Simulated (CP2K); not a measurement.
# HfB (Fm-3m) in CP2K: notebook, part 2 of 2

CP2K 2026.2. Earlier steps stand in the parts before.

### Step 3. Single point, LDA (the cell as VASP's run set it)

Input file hfb_scf.inp:

```
&GLOBAL
  PROJECT hfb_scf
  RUN_TYPE ENERGY_FORCE
  PRINT_LEVEL LOW
&END GLOBAL
&FORCE_EVAL
  METHOD QS
  STRESS_TENSOR ANALYTICAL
  &DFT
    BASIS_SET_FILE_NAME BASIS_MOLOPT_UZH
    POTENTIAL_FILE_NAME GTH_POTENTIALS
    &MGRID
      CUTOFF 450
      REL_CUTOFF 60
      NGRIDS 4
    &END MGRID
    &QS
      METHOD GPW
      EPS_DEFAULT 1.0E-10
    &END QS
    &KPOINTS
      SCHEME MONKHORST-PACK 10 10 10
      GAMMA_CENTERED T
      SYMMETRY T
      SYMMETRY_BACKEND SPGLIB
    &END KPOINTS
    &SCF
      SCF_GUESS ATOMIC
      EPS_SCF 1.0E-6
      MAX_SCF 100
      ADDED_MOS 13
      CHOLESKY OFF
      EPS_EIGVAL 1.0E-7
      &DIAGONALIZATION ON
        ALGORITHM STANDARD
      &END DIAGONALIZATION
      &MIXING ON
        METHOD BROYDEN_MIXING
        ALPHA 0.4
        BETA 1.5
        NBUFFER 8
      &END MIXING
      &SMEAR ON
        METHOD GAUSSIAN
        SIGMA [eV] 0.1
      &END SMEAR
    &END SCF
    &XC
      &XC_FUNCTIONAL
        &LDA_X
        &END LDA_X
        &LDA_C_PW
        &END LDA_C_PW
      &END XC_FUNCTIONAL
    &END XC
    &PRINT
      &KPOINTS ON
      &END KPOINTS
      &MULLIKEN ON
      &END MULLIKEN
      &MO ON
        ENERGIES T
        OCCUPATION_NUMBERS T
        &EACH
          QS_SCF 0
        &END EACH
        ADD_LAST NUMERIC
      &END MO
    &END PRINT
  &END DFT
  &SUBSYS
    &CELL
      A 3.2668333300 0.0000000000 0.0000000000
      B 1.6334166650 2.8291606537 0.0000000000
      C 1.6334166650 0.9430535512 2.6673582444
      PERIODIC XYZ
    &END CELL
    &COORD
      Hf  3.2668333300 1.8861071025 1.3336791222
      B   0.0000000000 0.0000000000 0.0000000000
    &END COORD
    &KIND Hf
      BASIS_SET TZVP-MOLOPT-PBE-GTH-q12
      POTENTIAL GTH-PADE-q12
    &END KIND
    &KIND B
      BASIS_SET TZVP-MOLOPT-PBE-GTH-q3
      POTENTIAL GTH-PADE-q3
    &END KIND
    &PRINT
      &ATOMIC_COORDINATES ON
      &END ATOMIC_COORDINATES
      &CELL ON
      &END CELL
      &SYMMETRY ON
      &END SYMMETRY
    &END PRINT
  &END SUBSYS
  &PRINT
    &FORCES ON
    &END FORCES
    &STRESS_TENSOR ON
    &END STRESS_TENSOR
  &END PRINT
&END FORCE_EVAL
```

Potentials or basis: GTH_POTENTIALS Hf GTH-PADE-q12, B GTH-PADE-q3; TZVP-MOLOPT-PBE-GTH basis.

Command:

```console
> OMP_NUM_THREADS=1 cp2k.psmp -i hfb_scf.inp -o hfb_scf.out
```

hfb_scf.out:

```text

 CP2K| version string:                                       CP2K version 2026.2
 CP2K| Input file name                                               hfb_scf.inp

 GLOBAL| Force Environment number                                              1
 GLOBAL| Basis set file name                                    BASIS_MOLOPT_UZH
 GLOBAL| Potential file name                                      GTH_POTENTIALS
 GLOBAL| MM Potential file name                                     MM_POTENTIAL
 GLOBAL| Coordinate file name                                      __STD_INPUT__
 GLOBAL| Method name                                                        CP2K
 GLOBAL| Project name                                                    hfb_scf
 GLOBAL| Run type                                                   ENERGY_FORCE
 GLOBAL| FFT library                                                       FFTW3
[... 6 lines left out ...]
 GLOBAL| Total number of message passing processes                             1
 GLOBAL| Number of threads for this process                                    1
 GLOBAL| CPU model name           Intel(R) Xeon(R) Platinum 8259CL CPU @ 2.50GHz

 CELL| Volume [angstrom^3]:                                            24.652782
 CELL| Vector a [angstrom]:       3.267     0.000     0.000   |a| =     3.266833
 CELL| Vector b [angstrom]:       1.633     2.829     0.000   |b| =     3.266833
 CELL| Vector c [angstrom]:       1.633     0.943     2.667   |c| =     3.266833
 CELL| Angle (b,c), alpha [degree]:                                    60.000000
 CELL| Angle (a,c), beta  [degree]:                                    60.000000
 CELL| Angle (a,b), gamma [degree]:                                    60.000000
 CELL| Numerically orthorhombic:                                              NO
 CELL| Periodicity                                                           XYZ

 CELL_REF| Volume [angstrom^3]:                                        24.652782
 CELL_REF| Vector a [angstrom     3.267     0.000     0.000   |a| =     3.266833
 CELL_REF| Vector b [angstrom     1.633     2.829     0.000   |b| =     3.266833
 CELL_REF| Vector c [angstrom     1.633     0.943     2.667   |c| =     3.266833
 CELL_REF| Angle (b,c), alpha [degree]:                                60.000000
 CELL_REF| Angle (a,c), beta  [degree]:                                60.000000
 CELL_REF| Angle (a,b), gamma [degree]:                                60.000000
 CELL_REF| Numerically orthorhombic:                                          NO
 CELL_REF| Periodicity                                                       XYZ
[... 10 lines left out ...]

  Total number of            - Atomic kinds:                                   2
                             - Atoms:                                          2
                             - Shell sets:                                     2
                             - Shells:                                        18
                             - Primitive Cartesian functions:                 10
                             - Cartesian basis functions:                     59
                             - Spherical basis functions:                     52

  Maximum angular momentum of- Orbital basis functions:                        3
                             - Local part of the GTH pseudopotential:          2
                             - Non-local part of the GTH pseudopotential:      4

 MODULE QUICKSTEP: ATOMIC COORDINATES IN ANGSTROM

   Atom Kind Element         X             Y             Z       Z(eff)     Mass
      1    1 Hf   72      3.266833      1.886107      1.333679  12.0000 178.4900
      2    2 B     5      0.000000      0.000000      0.000000   3.0000  10.8110

 Crystal Symmetry Information
       International Symbol:                                               Fm-3m
       Point Group Symbol:                                                  m-3m
       Schoenflies Symbol:                                                  Oh^5
       Number of Symmetry Operations:                                         48

 SCF PARAMETERS         Density guess:                                    ATOMIC
                        --------------------------------------------------------
                        max_scf:                                             100
[... 37 lines left out ...]
 BRILLOUIN|     5           0.00600       -0.40000       -0.40000        0.00000
 BRILLOUIN|     6           0.02400       -0.40000       -0.40000        0.10000
[... 32 lines left out ...]
 BRILLOUIN|    39           0.00800       -0.20000       -0.20000       -0.20000
 BRILLOUIN|    40           0.02400       -0.20000       -0.20000       -0.10000
 [... further k-points ...]
 *******************************************************************************

 Extrapolation method: initial_guess

 Number of electrons:                                                         15
 Number of occupied orbitals:                                                  8
 Number of molecular orbitals:                                                21

 Number of orbital functions:                                                 52
 Number of independent orbital functions:                                     52

 SCF WAVEFUNCTION OPTIMIZATION

  Step     Update method      Convergence         Total energy    Change
  ------------------------------------------------------------------------------
     1 NoMix/Diag. 0.40E+00    34.40203782       -53.2253242653 -5.32E+01
     2 Broy./Diag. 0.40E+00     0.59913641       -52.3370244873  8.88E-01
     3 Broy./Diag. 0.40E+00     1.08465737       -52.6965015523 -3.59E-01
     4 Broy./Diag. 0.40E+00     0.07375389       -52.7456006007 -4.91E-02
     5 Broy./Diag. 0.40E+00     0.07670284       -52.7455654600  3.51E-05
     6 Broy./Diag. 0.40E+00     0.01517606       -52.7367881404  8.78E-03
     7 Broy./Diag. 0.40E+00     0.00258505       -52.7321764219  4.61E-03
     8 Broy./Diag. 0.40E+00     0.00047665       -52.7314269123  7.50E-04
     9 Broy./Diag. 0.40E+00     0.00008759       -52.7314084171  1.85E-05
    10 Broy./Diag. 0.40E+00     0.00010619       -52.7314378743 -2.95E-05
    11 Broy./Diag. 0.40E+00     0.00000086       -52.7314413570 -3.48E-06

  *** SCF run converged in    11 steps ***

  Electronic density on regular grids:        -15.0000000004       -0.0000000004
  Core density on regular grids:               14.9999999978       -0.0000000022
  Total charge density on r-space grids:       -0.0000000026
  Total charge density g-space grids:          -0.0000000026

  Overlap energy of the core charge distribution:               0.00000003559928
  Self energy of the core charge distribution:                -78.38950235302488
  Core Hamiltonian energy:                                     18.46377650957784
  Hartree energy:                                              14.44092222899373
  Exchange-correlation energy:                                 -7.24634291654646
  Smearing free energy correction:                             -0.00029486162900
  Fermi energy:                                                 0.36668634186361

  Total energy:                                               -52.73144135700023
  Total energy (extrapolated to sigma->0):                    -52.73129392618573

 MO| EIGENVALUES AND OCCUPATION NUMBERS FOR K POINT 1
 MO|
 MO|  Index      Eigenvalue [a.u.]        Eigenvalue [eV]             Occupation
 MO|      1              -1.819689             -49.516268               2.000000
 MO|      2              -0.648179             -17.637858               2.000000
 MO|      3              -0.621682             -16.916838               2.000000
 MO|      4              -0.621674             -16.916616               2.000000
 MO|      5               0.150061               4.083372               2.000000
 MO|      6               0.260353               7.084567               2.000000
[... 369 lines left out ...]
 MO|     20               1.514689              41.216789               0.000000
 MO|     21               1.552070              42.233974               0.000000
 MO| Sum:                                                              14.000000
 MO| E(Fermi):            0.366686 a.u.          9.978043 eV

 [... the levels of further k-points ...]

 !-----------------------------------------------------------------------------!
                     Mulliken Population Analysis

 #  Atom  Element  Kind  Atomic population                           Net charge
       1     Hf       1         17.895966                             -5.895966
       2     B        2         -2.895966                              5.895966
 # Total charge                             15.000000                  0.000000

 !-----------------------------------------------------------------------------!

 ENERGY| Total FORCE_EVAL ( QS ) energy [hartree]            -52.731442662718848

 FORCES| Atomic forces [hartree/bohr]
 FORCES|   Atom     x               y               z               |f|
 FORCES|      1 -5.26642788E-12 -7.72058621E-10  5.28761571E-12   7.72094688E-10
 FORCES|      2  4.63185010E-12  7.71502745E-10 -4.49399978E-12   7.71529738E-10
 FORCES| Sum    -6.34577773E-13 -5.55875290E-13  7.93615930E-13
 FORCES| Total atomic force                                       1.15823682E-12

 STRESS| Analytical stress tensor [bar]
 STRESS|                        x                   y                   z
 STRESS|      x       -5.41283736506E+05   2.47836189156E-01  -3.40696395861E+00
 STRESS|      y        2.47836189156E-01  -5.41488563174E+05   1.01595408942E+02
 STRESS|      z       -3.40696395861E+00   1.01595408942E+02  -5.41083766087E+05
 STRESS| 1/3 Trace                                            -5.41285355256E+05
 STRESS| Determinant                                          -1.58591079597E+17

 STRESS| Eigenvectors and eigenvalues of the analytical stress tensor [bar]
 STRESS|                        1                   2                   3
 STRESS| Eigenvalues  -5.41512635121E+05  -5.41283779274E+05  -5.41059651373E+05
 STRESS|      x          -0.004484978530      0.999884257705     -0.014538093478
 STRESS|      y           0.973051738467      0.007715425845      0.230457775895
 STRESS|      z          -0.230543269765      0.013112718956      0.972973718745
```

What came out:

```yaml
Free_energy: -1434.8955 eV
Pressure: -54.1 GPa
Band_gap_on_the_k_mesh: none (metal or under the smearing width)
Mulliken_charges: Hf -5.90; B +5.90 e
```

Levels at points of the mesh, in eV from the Fermi level:
| k point | band 4 | band 5 | band 6 | band 7 | band 8 | band 9 | band 10 | band 11 | band 12 | band 13 |
| --- | --- | --- | --- | --- | --- | --- | --- | --- | --- | --- |
| (0.00, 0.00, 0.00) | -27.57 | -9.56 | 2.13 | 2.13 | 2.13 | 3.95 | 3.95 | 3.95 | 4.15 | 4.15 |
| (0.00, 0.00, 0.50) | -26.77 | -5.08 | -3.66 | -1.43 | -1.43 | 6.46 | 6.46 | 7.55 | 9.25 | 14.77 |
| (0.00, 0.50, 0.50) | -27.45 | -6.56 | -0.92 | -0.50 | 2.51 | 2.51 | 6.20 | 7.84 | 7.84 | 9.61 |

Caveat: Mulliken charges move with the basis; the pressure on the cell as given is tens of GPa; the basis of atomic orbitals isn't converged, which shifts pressures, moduli and gaps. The run has no spin-orbit coupling, so splittings on Hf are missing.
